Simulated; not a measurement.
**ZrIr: how the settings move a single-point run**

How sensitive is a single-point run of ZrIr to its settings? A reference run comes first, then one run with altered input.

Program: an electronic-structure code. Level of theory: reference: DFT, PBEsol, PAW with the program's default frozen-core files, scalar-relativistic. These are calculated values, not measurements.

2 further runs of the same task are left out: 2 that didn't finish.

## (1) The starting structure

The structure is cubic, space group Pm-3m (No. 221). The conventional cell has a = 3.318 Å, b = 3.318 Å, c = 3.318 Å, α = 90.00°, β = 90.00°, γ = 90.00°. Zr (site symmetry m-3m) is surrounded by 8 Ir at 2.87 Å. Ir (site symmetry m-3m) is surrounded by 8 Zr at 2.87 Å.

Coordinates:

```xyz
2
Lattice="3.3180 0.0000 0.0000 0.0000 3.3180 0.0000 0.0000 0.0000 3.3180" Properties=species:S:1:pos:R:3 pbc="T T T"
Zr    1.6590    1.6590    1.6590
Ir    0.0000    0.0000    0.0000
```

## (2) Baseline

input.yaml

```yaml
crystal:
  lattice:
    - [3.318, 0.0, 0.0]
    - [0.0, 3.318, 0.0]
    - [0.0, 0.0, 3.318]
  atoms:
    - { symbol: Zr, position: [0.5, 0.5, 0.5] }
    - { symbol: Ir, position: [0.0, 0.0, 0.0] }
kpoints:
  mp_grid: { grid: [9, 9, 9] }
scf:
  occupations: { method: fermi_dirac, width: 0.05 }
hamiltonian:
  xc: pbesol
  pseudopotentials: { kind: paw }
output:
  forces: true
  stress: true
  eigenvalues: true
  efg: { contact_densities: true }
  populations: true
```

Launch:

```
> dft run input.yaml --threads 1 --pin off --max-ram 2048MiB --backend cpu --events-out ev --progress --plain --runs-dir out
```

The main lines of its log:

```text
[...]
Basis set: ecut = 420 eV, 739 PW (Γ), exchange–correlation on 48×48×48 points (8 copies of the dense FFT grid, shifted against one another)
[...]
k-points: 35 of 729
[...]
SCF iter   1: F=—  HF=-15929.137523 eV  |F-HF|=—  |Δ(HF+E_count)|=         —  Δρ=5.17e-3  dr2=3.17e-3  ethr=1.77e-3  ⟨swp⟩=4.1  Hψ=2649  notcnv=0
preconditioner: auto → none  [metal: Δε(μ)=0.011 eV  Ē_g=5.426 eV  σ=0.050 eV  W_gap=0.05  n_scr=6 (ndim 8)  ℏωp=22.2 eV  f_vac=0.000  D(μ)=3.52/eV (n_scr^D=32)  sad-step TF]
SCF iter   2: F=—  HF=-15929.137699 eV  |F-HF|=—  |Δ(HF+E_count)|=   1.76e-4  Δρ=2.86e-3  dr2=9.95e-4  ethr=1.09e-5  ⟨swp⟩=2.3  Hψ=1158  notcnv=0
[...]
SCF iter   5: F=-15929.137471 eV  HF=-15929.137471 eV  |F-HF|=4.46e-9  |Δ(HF+E_count)|=   4.05e-8  Δρ=5.54e-6  dr2=6.46e-9  ethr=8.59e-10  ⟨swp⟩=2.7  Hψ=1144  notcnv=0
SCF iter   6: F=-15929.137471 eV  HF=-15929.137471 eV  |F-HF|=4.91e-11  |Δ(HF+E_count)|=   1.70e-9  Δρ=1.46e-6  dr2=2.07e-10  ethr=2.23e-11  ⟨swp⟩=2.0  Hψ=1969  notcnv=0
[...]
SCF converged after 6 iterations
Free energy (F): -15929.137471 eV
[...]
E sigma→0 (E₀):  -15929.124132 eV
[...]
Fermi energy:    18.831729 eV
[...]
  P = ⅓ Tr σ = -8.3328 GPa (-83.328 kbar)
[...]
```

It took 6.4 s on 1 thread of Arm Neoverse N1, shared host; peak memory 0.38 GiB.

## (3) Changing settings: mp_grid.shift [0.5, 0.5, 0.5]

input.yaml, as its differences from that of step 2:

```diff
@@ -9,3 +9,3 @@
 kpoints:
-  mp_grid: { grid: [9, 9, 9] }
+  mp_grid: { grid: [9, 9, 9], shift: [0.5, 0.5, 0.5] }
 scf:
```

Launch:

```
> dft run input.yaml --threads 1 --pin off --max-ram 2048MiB --backend cpu --events-out ev --progress --plain --runs-dir out
```

Log:

```text
Zr, Ir: output.efg is read without spin–orbit coupling, which moves field gradients at and beside such atoms by some per cent and up to a factor of two; PAW files take it under magnetization.noncollinear and magnetization.spin_orbit
Engine: dft
Pseudopotentials: kind: paw
Pseudopotential: Zr, paw, valence charge 12, recommended cutoff 420 eV (normal)
Pseudopotential: Ir, paw, valence charge 17, recommended cutoff 420 eV (normal)
Functional definition: PBEsol
  exchange = pbesol_x
  correlation = pbesol_c
Crystal: 2 atoms, lattice volume = 36.528 Å³
Basis set: ecut = 420 eV, 739 PW (Γ), exchange–correlation on 48×48×48 points (8 copies of the dense FFT grid, shifted against one another)
Bands: 19, of which v1, the nominal top of the filled ones, is band 15 counted from 1 (14 counted from 0)
Symmetry: 48 space group operations
Space group: Pm-3m (ITA 221), of the structure as read, at distance tolerance 3.3e-5 Å
k-points: 35 of 729
Non-local potential: Zr, projectors of the file, l = 0: 3, l = 1: 2, l = 2: 2, l = 3: 2
Non-local potential: Ir, projectors of the file, l = 0: 3, l = 1: 2, l = 2: 2, l = 3: 1
PAW form: soft (Blöchl's): semilocal exchange-correlation on the pseudo side does not see the compensation charge
PAW frozen core: Zr, regenerated for the run's functional, and the local potential with it (the file was generated under x = pbe(κ = 0.804, μ = 0.2195149727645171), c = pbe(β = 0.06672455060314922))
PAW frozen core: Ir, regenerated for the run's functional, and the local potential with it (the file was generated under x = pbe(κ = 0.804, μ = 0.2195149727645171), c = pbe(β = 0.06672455060314922))
PAW one-centre angular grid: Zr, 590 points (default); XC on 64 Gauss nodes
PAW one-centre angular grid: Ir, 590 points (default); XC on 64 Gauss nodes
Initial density: superposition of atomic densities (neutral atoms: chi_scale 0, normalization atom), corrected by the library's trained network
Initial wavefunctions: pseudopotential atomic-orbital guess
Functional: x = pbesol(κ = 0.804, μ = 0.12345679012345678), c = pbesol(β = 0.046)
SCF iter   1: F=—  HF=-15929.167790 eV  |F-HF|=—  |Δ(HF+E_count)|=         —  Δρ=5.23e-3  dr2=5.38e-3  ethr=1.77e-3  ⟨swp⟩=4.1  Hψ=2643  notcnv=0
preconditioner: auto → none  [metal: Δε(μ)=0.074 eV  Ē_g=5.434 eV  σ=0.050 eV  W_gap=0.35  n_scr=6 (ndim 8)  ℏωp=22.2 eV  f_vac=0.000  D(μ)=1.44/eV (n_scr^D=6)  sad-step TF]
SCF iter   2: F=—  HF=-15929.167674 eV  |F-HF|=—  |Δ(HF+E_count)|=   1.16e-4  Δρ=3.00e-3  dr2=1.83e-3  ethr=1.85e-5  ⟨swp⟩=2.3  Hψ=1099  notcnv=0
SCF iter   3: F=—  HF=-15929.167292 eV  |F-HF|=—  |Δ(HF+E_count)|=   3.82e-4  Δρ=1.58e-4  dr2=5.08e-6  ethr=6.30e-6  ⟨swp⟩=2.1  Hψ=878  notcnv=0
SCF iter   4: F=—  HF=-15929.167276 eV  |F-HF|=—  |Δ(HF+E_count)|=   1.64e-5  Δρ=3.21e-5  dr2=2.30e-7  ethr=1.75e-8  ⟨swp⟩=2.5  Hψ=1162  notcnv=0
iter 5 did not close the SCF: its close was put off for the readings that it lacked (scf_convergence_deferred on its scf_iter line)
SCF iter   5: F=-15929.167276 eV  HF=-15929.167276 eV  |F-HF|=2.88e-9  |Δ(HF+E_count)|=   2.91e-8  Δρ=4.51e-6  dr2=4.14e-9  ethr=7.94e-10  ⟨swp⟩=2.0  Hψ=1101  notcnv=0
SCF iter   6: F=-15929.167276 eV  HF=-15929.167276 eV  |F-HF|=3.27e-11  |Δ(HF+E_count)|=   1.32e-9  Δρ=8.35e-7  dr2=7.04e-11  ethr=1.43e-11  ⟨swp⟩=1.9  Hψ=1955  notcnv=0
SCF 1 converged in 6 iterations: F = -15929.167276 eV  dr2 = 7.04e-11
SCF converged after 6 iterations
Free energy (F): -15929.167276 eV
Harris-Foulkes:  -15929.167276 eV  (|F-HF|=3.27e-11)
Internal energy: -15929.154487 eV  (E = F + TS)
E sigma→0 (E₀):  -15929.160881 eV
Entropy (-TS):   -0.012789 eV (-6.394 meV/atom)
Fermi energy:    18.896893 eV
--- Per-component energies (eV) ---
  E_band       = -235.690414
  E_kinetic    = 954.918421
  E_local      = -1959.319255  (includes V_loc(G=0)·N_el)
  E_nonlocal   = 157.581934
  E_hartree    = 708.545134
  E_xc         = -426.702922
  E_vxc        = -489.667629  (∫ρ·V_xc dr)
  E_paw        = -11988.765015  (= ΣΔE_a)
  E_vpaw       = -316.294096  (= ΣTr[D̂ρ^β])
  E_aug_tail   = 0.000079  (compensation charges beyond the density's cutoff)
  E_ewald      = -3375.843869
  E_core_change = 0.431005  (= ΣΔE_core)
  E_smearing   = -0.012789  (= −TS)
  E_closure    = 0.000000  (closes the sum)
  Σ components = -15929.167276   (vs F -15929.167276, Δ=0.00e0)
--- Forces (eV/Å), atoms counted from 1 ---
  atom   1  Zr     0.00000000     0.00000000     0.00000000
  atom   2  Ir    -0.00000000     0.00000000     0.00000000
  max |Σ_I F_I| component: 2.34e-29 eV/Å
--- Stress (GPa, compression-positive) ---
       -8.713977       0.000000       0.000000
        0.000000      -8.713977       0.000000
        0.000000       0.000000      -8.713977
  P = ⅓ Tr σ = -8.7140 GPa (-87.140 kbar)
--- PAW observables at the nuclei: V_zz in 10²¹ V/m², potentials from the cell's mean, atoms counted from 1 ---
  atom   1  Zr V_zz =    +0.000000   η = 0.0000   by run symmetry: forbidden
            electrostatic potential = -5934.441577 V   contact ρ = 489724.189294 e/Å³
  atom   2  Ir V_zz =    +0.000000   η = 0.0000   by run symmetry: forbidden
            electrostatic potential = -15789.349228 V   contact ρ = 11152227.144436 e/Å³
--- Band table (eV; the first three rows and the last of 35) ---
  k-point 0: bands = ["-73.2759", "-30.3631", "-30.1202", "-30.1202", "-30.1032", "-8.2416", "-8.2353", "-8.2353", "10.9359", "13.7070", "13.7070", "16.4895", "16.4895", "16.6562", "20.1579", "20.1579", "22.1936", "22.8839", "22.8839"]
  k-point 1: bands = ["-73.2756", "-30.3896", "-30.1213", "-30.1192", "-30.0764", "-8.3344", "-8.2336", "-8.2313", "11.4114", "13.9179", "14.0530", "16.3751", "16.4292", "16.8050", "19.6922", "20.3220", "21.1178", "21.6801", "22.8328"]
  k-point 2: bands = ["-73.2753", "-30.4247", "-30.1192", "-30.1177", "-30.0447", "-8.4786", "-8.2257", "-8.2253", "12.2685", "14.3069", "14.5855", "16.3130", "16.3508", "16.9300", "18.9419", "19.9882", "20.5258", "20.5376", "22.4357"]
  k-point 34: bands = ["-73.2728", "-30.2539", "-30.1558", "-30.1558", "-30.1558", "-8.5526", "-8.5526", "-8.5526", "15.3909", "15.3909", "15.3909", "16.4847", "16.4847", "16.4847", "18.2932", "18.2932", "21.6334", "23.4373", "23.4373"]
--- Löwdin populations: 2 sites ---
  site symbol       q [e]
     0     Zr     11.8430
     1     Ir     16.9012
  spilling = 0.008823 (of n_electrons = 29.000000)
```

It took 6.3 s on 1 thread of Arm Neoverse N1, shared host; peak memory 0.38 GiB.

Changing the k-point mesh moves the energy by -14.9 meV/atom, and the pressure goes from -8.3 to -8.7 GPa. The energy is not variational in the mesh, so the sign tells nothing.

## (4) Comparison

```csv
run,ending,energy change,pressure (GPa),gap (eV),force (eV/Å),cycles,time
reference,converged,0,-8.3,0.00,0.00,6,6.4 s
"1: mp_grid.shift [0.5, 0.5, 0.5]",converged,-14.9 meV/atom,-8.7,0.00,0.00,6,6.3 s
```

Residual by cycle in the longest SCF loop of each run; runs are numbered as in the table. The quantity is the density residual dr2, in eV.

```csv
cycle,reference,run 1
1,0.00317,0.00538
2,1.0e-3,0.00183
3,3.2e-6,5.1e-6
4,2.5e-7,2.3e-7
5,6.5e-9,4.1e-9
6,2.1e-10,7.0e-11
```

Changing the k-point mesh moves the energy by -14.9 meV/atom, and the pressure goes from -8.3 to -8.7 GPa. Sampling errors of the energy have no fixed sign.
